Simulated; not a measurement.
# AsH₆InO₃: single points with varied inputs, part 2 of 2

Gaussian basis; the settings change from run to run. Earlier steps stand in the parts before.

### 8 B97/def2-TZVPD

Contents of in.yaml:

```yaml
crystal:
  periodic: [false, false, false]
  atoms:
    - {symbol: O, position_ang: [-1.876742, 0.298258, 1.374190]}
    - {symbol: In, position_ang: [-0.070962, -0.439294, 0.963367]}
    - {symbol: O, position_ang: [1.536158, 0.461646, 1.724610]}
    - {symbol: O, position_ang: [0.083169, -2.328643, 0.346807]}
    - {symbol: As, position_ang: [0.138343, 0.739261, -1.646693]}
    - {symbol: H, position_ang: [-1.833853, 1.003091, 2.024684]}
    - {symbol: H, position_ang: [2.268135, -0.149900, 1.834524]}
    - {symbol: H, position_ang: [-0.757376, -2.789669, 0.398862]}
    - {symbol: H, position_ang: [1.351194, 0.471839, -2.502212]}
    - {symbol: H, position_ang: [0.128177, 2.239441, -1.800815]}
    - {symbol: H, position_ang: [-0.900944, 0.436870, -2.696822]}
basis:
  gaussian: {orbitals: def2-TZVPD}
hamiltonian: {xc: {name: B97}}
```

Command:

```
> dft run in.yaml --threads 2 --pin off --events-out ev --progress --plain --max-ram 32768MiB --backend cpu
```

Log:

```text
Functional definition: B97
  name "B97"
  cite "Becke, J. Chem. Phys. 107, 8554 (1997) doi:10.1063/1.475007"
  parameter cx = 0.1943
  parameter cx0 = 0.8094
  parameter cx1 = 0.5073
  parameter cx2 = 0.7481
  parameter css0 = 0.1737
  parameter css1 = 2.3487
  parameter css2 = -2.4868
  parameter cos0 = 0.9454
  parameter cos1 = 0.7471
  parameter cos2 = -4.5961
  exchange = spin_sum(e_x_unif_s*poly(b97_u_x, cx0, cx1, cx2)) + cx*exact_x
  correlation = spin_sum(e_c_pw_same_spin*poly(b97_u_same, css0, css1, css2))
      + integral(e_c_pw_opposite_spin*poly(b97_u_opposite, cos0, cos1, cos2))
1789 factors; their error is unknown
mean field evaluation 1: about -72234.5516 eV, gradient 1.1e2 eV
mean field evaluation 2: about -72090.1380 eV, gradient 2.6e2 eV
mean field evaluation 4: about -72253.2158 eV, gradient 1.3e1 eV
mean field evaluation 8: about -72253.5116 eV, gradient 2.0e-1 eV
mean field evaluation 16: about -72253.7321 eV, gradient 4.1e-4 eV
mean field -72253.73210522 eV, -2655.2756795282 hartree, gradient 2.6e-5 eV, S^2 0.000000; 0 other end points of the search recorded, 0 dependent functions left out
reference -72253.73214877 eV, -2655.2756811286 hartree; 42, 42 occupied and 242, 242 virtual orbitals, 1789 factors
Total energy: -72253.73214877 eV, -2655.2756811286 hartree
```

Run time: 24 s. Hardware: 2 threads, shared host; peak memory 0.9 GiB.

### 9 B2PLYP/def2-TZVP

Options: charge +1, multiplicity 2, coordinates scaled by 1.05.

Contents of in.yaml:

```yaml
crystal:
  periodic: [false, false, false]
  atoms:
    - {symbol: O, position_ang: [-1.970579, 0.313171, 1.442899]}
    - {symbol: In, position_ang: [-0.074510, -0.461259, 1.011535]}
    - {symbol: O, position_ang: [1.612966, 0.484728, 1.810841]}
    - {symbol: O, position_ang: [0.087328, -2.445075, 0.364148]}
    - {symbol: As, position_ang: [0.145260, 0.776225, -1.729028]}
    - {symbol: H, position_ang: [-1.925545, 1.053246, 2.125918]}
    - {symbol: H, position_ang: [2.381542, -0.157395, 1.926251]}
    - {symbol: H, position_ang: [-0.795245, -2.929153, 0.418806]}
    - {symbol: H, position_ang: [1.418754, 0.495431, -2.627323]}
    - {symbol: H, position_ang: [0.134586, 2.351413, -1.890856]}
    - {symbol: H, position_ang: [-0.945991, 0.458714, -2.831663]}
basis:
  gaussian: {orbitals: def2-TZVP}
total_charge: 1
magnetization: {spin_polarized: true, initial_magnetization: 1}
hamiltonian: {xc: {name: B2PLYP}}
output: {forces: true}
```

Same command.

Log:

```text
Functional definition: B2PLYP
  name "B2PLYP"
  cite "Grimme, J. Chem. Phys. 124, 034108 (2006) doi:10.1063/1.2148954"
  cite "Becke, Phys. Rev. A 38, 3098 (1988) doi:10.1103/PhysRevA.38.3098"
  cite "Lee, Yang & Parr, Phys. Rev. B 37, 785 (1988) doi:10.1103/PhysRevB.37.785"
  parameter a = 0.53
  parameter c = 0.27
  exchange = (1 - a)*b88_x + a*exact_x
  correlation = (1 - c)*lyp_c + c*(mp2_os + mp2_ss)
1727 factors; integrals over basis functions are off by at most 1.2e-3 eV
mean field evaluation 1: about -72190.4389 eV, gradient 8.3e1 eV
mean field evaluation 2: about -72190.5228 eV, gradient 8.2e1 eV
mean field evaluation 4: about -72210.9726 eV, gradient 2.4e1 eV
mean field evaluation 8: about -72215.5935 eV, gradient 2.3e0 eV
mean field evaluation 16: about -72216.1914 eV, gradient 3.2e-1 eV
mean field evaluation 32: about -72215.8184 eV, gradient 6.4e0 eV
mean field evaluation 64: about -72212.8320 eV, gradient 7.6e0 eV
mean field -72216.22038633 eV, -2653.8971492854 hartree, gradient 2.2e-6 eV, S^2 0.757014; 4 other end points of the search recorded, 0 dependent functions left out
16 core orbitals not correlated: weight in the atoms' cores, before any rotation towards them, 1.000 or more for the frozen orbitals, at most 0.000 for the correlated occupied ones
reference -72216.22058978 eV, -2653.8971567620 hartree; 26, 25 occupied and 185, 186 virtual orbitals, 1727 factors
second order -41.10200605 eV of doubles, -0.00000000 eV of singles
the calculation of the forces begins
Total energy: -72227.31813141 eV, -2654.3049838949 hartree
Atom 0 at    -1.970579     0.313171     1.442899 Å, force     1.868211     0.738281     0.916879 eV/Å
Atom 1 at    -0.074510    -0.461259     1.011535 Å, force    -3.325204    -1.650504    -1.434989 eV/Å
Atom 2 at     1.612966     0.484728     1.810841 Å, force     1.649919    -0.476589     0.290007 eV/Å
Atom 3 at     0.087328    -2.445075     0.364148 Å, force    -1.086621     0.960674     0.623817 eV/Å
Atom 4 at     0.145260     0.776225    -1.729028 Å, force     0.381678     0.932713    -1.746129 eV/Å
Atom 5 at    -1.925545     1.053246     2.125918 Å, force    -0.113235    -1.232901    -1.119577 eV/Å
Atom 6 at     2.381542    -0.157395     1.926251 Å, force    -0.569409     0.801930     0.041056 eV/Å
Atom 7 at    -0.795245    -2.929153     0.418806 Å, force     1.417401     1.014493     0.078713 eV/Å
Atom 8 at     1.418754     0.495431    -2.627323 Å, force    -1.007972     0.141555     0.873933 eV/Å
Atom 9 at     0.134586     2.351413    -1.890856 Å, force    -0.002827    -1.308697     0.313995 eV/Å
Atom 10 at    -0.945991     0.458714    -2.831663 Å, force     0.788060     0.079045     1.162294 eV/Å
Dipole moment:     0.810723     0.516198     0.117957 e Å
```

Wall time 2.8 min (2 threads, shared host); peak memory 1.3 GiB.

Largest force 3.980 eV/Å, ⟨S²⟩ 0.757.

### 10 All runs side by side

```tsv
level	charge	multiplicity	geometry	functions	energy (eV)	time
B2GP-PLYP/ANO-RCC-VTZP	1	2	relaxed, point charge	285	-227740.445	5 min
B3LYP5/ANO-RCC-VTZP	0	1	relaxed	285	-227786.265	43 s
wB97X/x2c-TZVPPall	0	1	relaxed	285	-227803.784	34 s
PBE-QIDH/def2-mTZVP	0	1	relaxed	162	-72758.281	11 s
revPBE0/def2-SVP	0	1	relaxed	130	-72235.826	7 s
wB97M-V/def2-TZVPD	0	1	shaken, point charge	284	-72249.063	50 s
B97/def2-TZVPD	0	1	relaxed	284	-72253.732	24 s
B2PLYP/def2-TZVP	1	2	scaled	227	-72227.318	2.8 min
```

### 11 Results

This closing draws on all 2 parts.

```
                                         quantity                          value
                                             runs                              8
                                         quickest          revPBE0/def2-SVP, 7 s
                                          slowest  B2GP-PLYP/ANO-RCC-VTZP, 5 min
spread of total energies, same state and geometry                    155568.0 eV
                  dipole, same state and geometry                 2.92 to 3.05 D
```

**Reading.** Run time spans a factor of 43, from revPBE0/def2-SVP to B2GP-PLYP/ANO-RCC-VTZP. The jobs differ in tasks and options as well as level. Total energies at one charge and spin differ by 155568 eV between levels, so only differences within one level mean anything. Some of these runs are scalar-relativistic and others not, which shifts the totals of all-electron atoms past neon by eV; core potentials, where a basis has them, take the core out of the total altogether. At the PBE0-D4/def2-TZVP geometry and in the same state, runs without warnings or point charges leave forces up to 0.44 eV/Å (revPBE0/def2-SVP). At that geometry and state the dipole changes by 4 % between the lowest and highest value.
